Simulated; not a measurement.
# H2BrO (doublet): PBE, r2SCAN, B97M-V over a scan of the distance O1–H3 along a hydrogen transfer, cc-pVDZ, part 2 of 3

Gaussian basis; cc-pVDZ, all electrons in the functionals. The steps go on from the part before.

**13. r2SCAN, 1.055 Å**

in.yaml

```yaml
crystal:
  periodic: [false, false, false]
  atoms:
    - {symbol: O, position_ang: [-0.990173, -0.231644, 0.000000]}
    - {symbol: H, position_ang: [-1.239482, 0.694932, 0.000000]}
    - {symbol: H, position_ang: [0.064827, -0.231644, 0.000000]}
    - {symbol: Br, position_ang: [2.164827, -0.231644, 0.000000]}
basis:
  gaussian: {orbitals: cc-pVDZ}
magnetization: {spin_polarized: true, initial_magnetization: 1}
hamiltonian: {xc: {name: r2SCAN}}
```

Run with:

```console
dft run in.yaml --threads 1 --pin off --events-out ev --progress --plain --max-ram 2393MiB
```

Output, cut to the lines that bear on the results:

```text
Functional definition: r2SCAN
  name "r2SCAN"
  cite "Furness, Kaplan, Ning, Perdew & Sun, J. Phys. Chem. Lett. 11, 8208 (2020) doi:10.1021/acs.jpclett.0c02405"
  cite "Furness, Kaplan, Ning, Perdew & Sun, J. Phys. Chem. Lett. 11, 9248 (2020) doi:10.1021/acs.jpclett.0c03077"
  parent r2scan
[...]
611 factors; their error is unknown
[...]
mean field -72122.33218516 eV, -2650.4468215321 hartree, gradient 8.8e-6 eV, S^2 0.751825; 10 other end points of the search recorded, 0 dependent functions left out
reference -72122.33219159 eV, -2650.4468217684 hartree; 23, 22 occupied and 28, 29 virtual orbitals, 611 factors
Total energy: -72122.33219159 eV, -2650.4468217684 hartree
```

Wall time 24 s (1 thread of Arm Neoverse V2, shared host).

From the report: ⟨S²⟩ of the determinant 0.752 (pure doublet: 0.75).

From 0.960 Å: +0.099 eV.

**14. r2SCAN, 1.150 Å**

in.yaml

```yaml
crystal:
  periodic: [false, false, false]
  atoms:
    - {symbol: O, position_ang: [-1.013923, -0.231644, 0.000000]}
    - {symbol: H, position_ang: [-1.263232, 0.694932, 0.000000]}
    - {symbol: H, position_ang: [0.136077, -0.231644, 0.000000]}
    - {symbol: Br, position_ang: [2.141077, -0.231644, 0.000000]}
basis:
  gaussian: {orbitals: cc-pVDZ}
magnetization: {spin_polarized: true, initial_magnetization: 1}
hamiltonian: {xc: {name: r2SCAN}}
```

The command is unchanged.

Output, cut to the lines that bear on the results:

```text
Functional definition: r2SCAN
  name "r2SCAN"
  cite "Furness, Kaplan, Ning, Perdew & Sun, J. Phys. Chem. Lett. 11, 8208 (2020) doi:10.1021/acs.jpclett.0c02405"
  cite "Furness, Kaplan, Ning, Perdew & Sun, J. Phys. Chem. Lett. 11, 9248 (2020) doi:10.1021/acs.jpclett.0c03077"
  parent r2scan
[...]
611 factors; their error is unknown
[...]
mean field -72122.04291585 eV, -2650.4361910811 hartree, gradient 2.6e-6 eV, S^2 0.751766; 10 other end points of the search recorded, 0 dependent functions left out
reference -72122.04292228 eV, -2650.4361913172 hartree; 23, 22 occupied and 28, 29 virtual orbitals, 611 factors
Total energy: -72122.04292228 eV, -2650.4361913172 hartree
```

Run time: 23 s. Hardware: 1 thread of Arm Neoverse V2, shared host.

From the report: ⟨S²⟩ of the determinant 0.752 (pure doublet: 0.75).

From 0.960 Å: +0.388 eV.

**15. r2SCAN, 1.245 Å**

in.yaml

```yaml
crystal:
  periodic: [false, false, false]
  atoms:
    - {symbol: O, position_ang: [-1.037673, -0.231644, 0.000000]}
    - {symbol: H, position_ang: [-1.286982, 0.694932, 0.000000]}
    - {symbol: H, position_ang: [0.207327, -0.231644, 0.000000]}
    - {symbol: Br, position_ang: [2.117327, -0.231644, 0.000000]}
basis:
  gaussian: {orbitals: cc-pVDZ}
magnetization: {spin_polarized: true, initial_magnetization: 1}
hamiltonian: {xc: {name: r2SCAN}}
```

Same command.

Output, cut to the lines that bear on the results:

```text
Functional definition: r2SCAN
  name "r2SCAN"
  cite "Furness, Kaplan, Ning, Perdew & Sun, J. Phys. Chem. Lett. 11, 8208 (2020) doi:10.1021/acs.jpclett.0c02405"
  cite "Furness, Kaplan, Ning, Perdew & Sun, J. Phys. Chem. Lett. 11, 9248 (2020) doi:10.1021/acs.jpclett.0c03077"
  parent r2scan
[...]
611 factors; their error is unknown
[...]
mean field -72121.73014141 eV, -2650.4246968323 hartree, gradient 9.4e-6 eV, S^2 0.751814; 10 other end points of the search recorded, 0 dependent functions left out
reference -72121.73014782 eV, -2650.4246970679 hartree; 23, 22 occupied and 28, 29 virtual orbitals, 611 factors
Total energy: -72121.73014782 eV, -2650.4246970679 hartree
```

It took 19 s on 1 thread of Arm Neoverse V2, shared host.

From the report: ⟨S²⟩ of the determinant 0.752 (pure doublet: 0.75).

From 0.960 Å: +0.701 eV.

**16. r2SCAN, 1.340 Å**

in.yaml

```yaml
crystal:
  periodic: [false, false, false]
  atoms:
    - {symbol: O, position_ang: [-1.061423, -0.231644, 0.000000]}
    - {symbol: H, position_ang: [-1.310732, 0.694932, 0.000000]}
    - {symbol: H, position_ang: [0.278577, -0.231644, 0.000000]}
    - {symbol: Br, position_ang: [2.093577, -0.231644, 0.000000]}
basis:
  gaussian: {orbitals: cc-pVDZ}
magnetization: {spin_polarized: true, initial_magnetization: 1}
hamiltonian: {xc: {name: r2SCAN}}
```

Same command.

Output, cut to the lines that bear on the results:

```text
Functional definition: r2SCAN
  name "r2SCAN"
  cite "Furness, Kaplan, Ning, Perdew & Sun, J. Phys. Chem. Lett. 11, 8208 (2020) doi:10.1021/acs.jpclett.0c02405"
  cite "Furness, Kaplan, Ning, Perdew & Sun, J. Phys. Chem. Lett. 11, 9248 (2020) doi:10.1021/acs.jpclett.0c03077"
  parent r2scan
[...]
611 factors; their error is unknown
[...]
mean field -72121.49847889 eV, -2650.4161833919 hartree, gradient 3.5e-6 eV, S^2 0.752131; 10 other end points of the search recorded, 0 dependent functions left out
reference -72121.49848528 eV, -2650.4161836267 hartree; 23, 22 occupied and 28, 29 virtual orbitals, 611 factors
Total energy: -72121.49848528 eV, -2650.4161836267 hartree
```

Run time: 18 s. Hardware: 1 thread of Arm Neoverse V2, shared host.

From the report: ⟨S²⟩ of the determinant 0.752 (pure doublet: 0.75).

From 0.960 Å: +0.932 eV.

**17. r2SCAN, 1.435 Å**

in.yaml

```yaml
crystal:
  periodic: [false, false, false]
  atoms:
    - {symbol: O, position_ang: [-1.085173, -0.231644, 0.000000]}
    - {symbol: H, position_ang: [-1.334482, 0.694932, 0.000000]}
    - {symbol: H, position_ang: [0.349827, -0.231644, 0.000000]}
    - {symbol: Br, position_ang: [2.069827, -0.231644, 0.000000]}
basis:
  gaussian: {orbitals: cc-pVDZ}
magnetization: {spin_polarized: true, initial_magnetization: 1}
hamiltonian: {xc: {name: r2SCAN}}
```

Same command.

Output, cut to the lines that bear on the results:

```text
Functional definition: r2SCAN
  name "r2SCAN"
  cite "Furness, Kaplan, Ning, Perdew & Sun, J. Phys. Chem. Lett. 11, 8208 (2020) doi:10.1021/acs.jpclett.0c02405"
  cite "Furness, Kaplan, Ning, Perdew & Sun, J. Phys. Chem. Lett. 11, 9248 (2020) doi:10.1021/acs.jpclett.0c03077"
  parent r2scan
[...]
611 factors; their error is unknown
[...]
mean field -72121.40063080 eV, -2650.4125875407 hartree, gradient 3.7e-6 eV, S^2 0.752716; 11 other end points of the search recorded, 0 dependent functions left out
reference -72121.40063716 eV, -2650.4125877743 hartree; 23, 22 occupied and 28, 29 virtual orbitals, 611 factors
Total energy: -72121.40063716 eV, -2650.4125877743 hartree
```

Run time: 18 s. Hardware: 1 thread of Arm Neoverse V2, shared host.

From the report: ⟨S²⟩ of the determinant 0.753 (pure doublet: 0.75).

From 0.960 Å: +1.030 eV.

**18. r2SCAN, 1.530 Å**

in.yaml

```yaml
crystal:
  periodic: [false, false, false]
  atoms:
    - {symbol: O, position_ang: [-1.108923, -0.231644, 0.000000]}
    - {symbol: H, position_ang: [-1.358232, 0.694932, 0.000000]}
    - {symbol: H, position_ang: [0.421077, -0.231644, 0.000000]}
    - {symbol: Br, position_ang: [2.046077, -0.231644, 0.000000]}
basis:
  gaussian: {orbitals: cc-pVDZ}
magnetization: {spin_polarized: true, initial_magnetization: 1}
hamiltonian: {xc: {name: r2SCAN}}
output: {forces: true}
```

The command is unchanged.

Output:

```text
Functional definition: r2SCAN
  name "r2SCAN"
  cite "Furness, Kaplan, Ning, Perdew & Sun, J. Phys. Chem. Lett. 11, 8208 (2020) doi:10.1021/acs.jpclett.0c02405"
  cite "Furness, Kaplan, Ning, Perdew & Sun, J. Phys. Chem. Lett. 11, 9248 (2020) doi:10.1021/acs.jpclett.0c03077"
  parent r2scan
  parameter k0 = 0.174
  parameter k1 = 0.065
  parameter a1 = 4.9479
  exchange = r2scan_x(k0 = k0, k1 = k1, a1 = a1)
  correlation = r2scan_c
611 factors; their error is unknown
mean field evaluation 1: about -72111.5757 eV, gradient 4.3e1 eV
mean field evaluation 2: about -72048.7489 eV, gradient 1.0e2 eV
mean field evaluation 4: about -72121.1256 eV, gradient 8.2e0 eV
mean field evaluation 8: about -72121.4456 eV, gradient 1.1e0 eV
mean field evaluation 16: about -72121.4275 eV, gradient 1.1e-3 eV
mean field evaluation 32: about -72121.2133 eV, gradient 2.7e0 eV
mean field evaluation 64: about -72121.3204 eV, gradient 8.1e-1 eV
mean field -72121.42752535 eV, -2650.4135758971 hartree, gradient 7.6e-6 eV, S^2 0.753215; 7 other end points of the search recorded, 0 dependent functions left out
the calculation of the forces begins
reference -72121.42753167 eV, -2650.4135761295 hartree; 23, 22 occupied and 28, 29 virtual orbitals, 611 factors
Total energy: -72121.42753167 eV, -2650.4135761295 hartree
Atom 0 at    -1.108923    -0.231644     0.000000 Å, force     0.959527    -1.171834    -0.000000 eV/Å
Atom 1 at    -1.358232     0.694932     0.000000 Å, force    -0.237044     1.157446     0.000000 eV/Å
Atom 2 at     0.421077    -0.231644     0.000000 Å, force     0.717851    -0.014477    -0.000000 eV/Å
Atom 3 at     2.046077    -0.231644     0.000000 Å, force    -1.440334     0.028866     0.000000 eV/Å
Dipole moment:    -0.525945     0.338594     0.000000 e Å
```

Run time: 15 s. Hardware: 1 thread of Arm Neoverse V2, shared host.

From the report: ⟨S²⟩ of the determinant 0.753 (pure doublet: 0.75).

From 0.960 Å: +1.003 eV.

**19. r2SCAN, 1.625 Å**

in.yaml

```yaml
crystal:
  periodic: [false, false, false]
  atoms:
    - {symbol: O, position_ang: [-1.132673, -0.231644, 0.000000]}
    - {symbol: H, position_ang: [-1.381982, 0.694932, 0.000000]}
    - {symbol: H, position_ang: [0.492327, -0.231644, 0.000000]}
    - {symbol: Br, position_ang: [2.022327, -0.231644, 0.000000]}
basis:
  gaussian: {orbitals: cc-pVDZ}
magnetization: {spin_polarized: true, initial_magnetization: 1}
hamiltonian: {xc: {name: r2SCAN}}
```

Same command.

Output, cut to the lines that bear on the results:

```text
Functional definition: r2SCAN
  name "r2SCAN"
  cite "Furness, Kaplan, Ning, Perdew & Sun, J. Phys. Chem. Lett. 11, 8208 (2020) doi:10.1021/acs.jpclett.0c02405"
  cite "Furness, Kaplan, Ning, Perdew & Sun, J. Phys. Chem. Lett. 11, 9248 (2020) doi:10.1021/acs.jpclett.0c03077"
  parent r2scan
[...]
611 factors; their error is unknown
[...]
mean field -72121.50392550 eV, -2650.4163835511 hartree, gradient 4.2e-6 eV, S^2 0.753291; 7 other end points of the search recorded, 0 dependent functions left out
reference -72121.50393179 eV, -2650.4163837822 hartree; 23, 22 occupied and 28, 29 virtual orbitals, 611 factors
Total energy: -72121.50393179 eV, -2650.4163837822 hartree
```

Wall time 15 s (1 thread of Arm Neoverse V2, shared host).

From the report: ⟨S²⟩ of the determinant 0.753 (pure doublet: 0.75).

From 0.960 Å: +0.927 eV.

**20. B97M-V, 0.892 Å**

in.yaml

```yaml
crystal:
  periodic: [false, false, false]
  atoms:
    - {symbol: O, position_ang: [-0.949423, -0.231644, 0.000000]}
    - {symbol: H, position_ang: [-1.198732, 0.694932, 0.000000]}
    - {symbol: H, position_ang: [-0.057423, -0.231644, 0.000000]}
    - {symbol: Br, position_ang: [2.205577, -0.231644, 0.000000]}
basis:
  gaussian: {orbitals: cc-pVDZ}
magnetization: {spin_polarized: true, initial_magnetization: 1}
hamiltonian: {xc: {name: B97M-V}}
```

Same command.

Output, cut to the lines that bear on the results:

```text
Functional definition: B97M-V
  name "B97M-V"
  cite "Mardirossian & Head-Gordon, J. Chem. Phys. 142, 074111 (2015) doi:10.1063/1.4907719"
  cite "Becke, J. Chem. Phys. 107, 8554 (1997) doi:10.1063/1.475007"
  cite "Vydrov & Van Voorhis, J. Chem. Phys. 133, 244103 (2010) doi:10.1063/1.3521275"
  # Of w^i u^j: cxij and so on, Table III.
[...]
  gx(w, u) = cx00 + cx01*u + cx02*u^2 + (cx10 + cx11*u)*w
[...]
  gos(w, u) = cos00 + cos01*u + cos03*u^3 + cos10*w + cos32*w^3*u^2
[...]
      + integral(e_c_pw_mod_opposite_spin*gos(b97_w_opposite, b97_u_opposite)) + vv10(b, c)
611 factors; their error is unknown
[...]
mean field -72110.45593482 eV, -2650.0103773819 hartree, gradient 6.7e-6 eV, S^2 0.752384; 9 other end points of the search recorded, 0 dependent functions left out
reference -72110.45596633 eV, -2650.0103785402 hartree; 23, 22 occupied and 28, 29 virtual orbitals, 611 factors
Total energy: -72110.45596633 eV, -2650.0103785402 hartree
```

Run time: 40 s. Hardware: 1 thread of Arm Neoverse V2, shared host.

From the report: ⟨S²⟩ of the determinant 0.752 (pure doublet: 0.75).

**21. B97M-V, 0.960 Å**

in.yaml

```yaml
crystal:
  periodic: [false, false, false]
  atoms:
    - {symbol: O, position_ang: [-0.966305, -0.231644, 0.000000]}
    - {symbol: H, position_ang: [-1.215614, 0.694932, 0.000000]}
    - {symbol: H, position_ang: [-0.006776, -0.231644, 0.000000]}
    - {symbol: Br, position_ang: [2.188695, -0.231644, 0.000000]}
basis:
  gaussian: {orbitals: cc-pVDZ}
magnetization: {spin_polarized: true, initial_magnetization: 1}
hamiltonian: {xc: {name: B97M-V}}
```

The command is unchanged.

Output, cut to the lines that bear on the results:

```text
Functional definition: B97M-V
  name "B97M-V"
  cite "Mardirossian & Head-Gordon, J. Chem. Phys. 142, 074111 (2015) doi:10.1063/1.4907719"
  cite "Becke, J. Chem. Phys. 107, 8554 (1997) doi:10.1063/1.475007"
  cite "Vydrov & Van Voorhis, J. Chem. Phys. 133, 244103 (2010) doi:10.1063/1.3521275"
  # Of w^i u^j: cxij and so on, Table III.
[...]
  gx(w, u) = cx00 + cx01*u + cx02*u^2 + (cx10 + cx11*u)*w
[...]
  gos(w, u) = cos00 + cos01*u + cos03*u^3 + cos10*w + cos32*w^3*u^2
[...]
      + integral(e_c_pw_mod_opposite_spin*gos(b97_w_opposite, b97_u_opposite)) + vv10(b, c)
611 factors; their error is unknown
[...]
mean field -72110.61356176 eV, -2650.0161700653 hartree, gradient 5.3e-6 eV, S^2 0.752365; 7 other end points of the search recorded, 0 dependent functions left out
reference -72110.61359324 eV, -2650.0161712222 hartree; 23, 22 occupied and 28, 29 virtual orbitals, 611 factors
Total energy: -72110.61359324 eV, -2650.0161712222 hartree
```

Wall time 37 s (1 thread of Arm Neoverse V2, shared host).

From the report: ⟨S²⟩ of the determinant 0.752 (pure doublet: 0.75).

**22. B97M-V, 1.055 Å**

in.yaml

```yaml
crystal:
  periodic: [false, false, false]
  atoms:
    - {symbol: O, position_ang: [-0.990173, -0.231644, 0.000000]}
    - {symbol: H, position_ang: [-1.239482, 0.694932, 0.000000]}
    - {symbol: H, position_ang: [0.064827, -0.231644, 0.000000]}
    - {symbol: Br, position_ang: [2.164827, -0.231644, 0.000000]}
basis:
  gaussian: {orbitals: cc-pVDZ}
magnetization: {spin_polarized: true, initial_magnetization: 1}
hamiltonian: {xc: {name: B97M-V}}
```

Launched as before.

Output, cut to the lines that bear on the results:

```text
Functional definition: B97M-V
  name "B97M-V"
  cite "Mardirossian & Head-Gordon, J. Chem. Phys. 142, 074111 (2015) doi:10.1063/1.4907719"
  cite "Becke, J. Chem. Phys. 107, 8554 (1997) doi:10.1063/1.475007"
  cite "Vydrov & Van Voorhis, J. Chem. Phys. 133, 244103 (2010) doi:10.1063/1.3521275"
  # Of w^i u^j: cxij and so on, Table III.
[...]
  gx(w, u) = cx00 + cx01*u + cx02*u^2 + (cx10 + cx11*u)*w
[...]
  gos(w, u) = cos00 + cos01*u + cos03*u^3 + cos10*w + cos32*w^3*u^2
[...]
      + integral(e_c_pw_mod_opposite_spin*gos(b97_w_opposite, b97_u_opposite)) + vv10(b, c)
611 factors; their error is unknown
[...]
mean field -72110.45966734 eV, -2650.0105145496 hartree, gradient 9.5e-6 eV, S^2 0.752342; 10 other end points of the search recorded, 0 dependent functions left out
reference -72110.45969878 eV, -2650.0105157051 hartree; 23, 22 occupied and 28, 29 virtual orbitals, 611 factors
Total energy: -72110.45969878 eV, -2650.0105157051 hartree
```

Wall time 43 s (1 thread of Arm Neoverse V2, shared host).

From the report: ⟨S²⟩ of the determinant 0.752 (pure doublet: 0.75).

From 0.960 Å: +0.154 eV.

**23. B97M-V, 1.150 Å**

in.yaml

```yaml
crystal:
  periodic: [false, false, false]
  atoms:
    - {symbol: O, position_ang: [-1.013923, -0.231644, 0.000000]}
    - {symbol: H, position_ang: [-1.263232, 0.694932, 0.000000]}
    - {symbol: H, position_ang: [0.136077, -0.231644, 0.000000]}
    - {symbol: Br, position_ang: [2.141077, -0.231644, 0.000000]}
basis:
  gaussian: {orbitals: cc-pVDZ}
magnetization: {spin_polarized: true, initial_magnetization: 1}
hamiltonian: {xc: {name: B97M-V}}
```

Same command.

Output, cut to the lines that bear on the results:

```text
Functional definition: B97M-V
  name "B97M-V"
  cite "Mardirossian & Head-Gordon, J. Chem. Phys. 142, 074111 (2015) doi:10.1063/1.4907719"
  cite "Becke, J. Chem. Phys. 107, 8554 (1997) doi:10.1063/1.475007"
  cite "Vydrov & Van Voorhis, J. Chem. Phys. 133, 244103 (2010) doi:10.1063/1.3521275"
  # Of w^i u^j: cxij and so on, Table III.
[...]
  gx(w, u) = cx00 + cx01*u + cx02*u^2 + (cx10 + cx11*u)*w
[...]
  gos(w, u) = cos00 + cos01*u + cos03*u^3 + cos10*w + cos32*w^3*u^2
[...]
      + integral(e_c_pw_mod_opposite_spin*gos(b97_w_opposite, b97_u_opposite)) + vv10(b, c)
611 factors; their error is unknown
[...]
mean field -72110.10819874 eV, -2649.9975983170 hartree, gradient 8.4e-6 eV, S^2 0.752314; 10 other end points of the search recorded, 0 dependent functions left out
reference -72110.10823014 eV, -2649.9975994709 hartree; 23, 22 occupied and 28, 29 virtual orbitals, 611 factors
Total energy: -72110.10823014 eV, -2649.9975994709 hartree
```

It took 38 s on 1 thread of Arm Neoverse V2, shared host.

From the report: ⟨S²⟩ of the determinant 0.752 (pure doublet: 0.75).

From 0.960 Å: +0.505 eV.

(Part 2 of 3 ends here.)
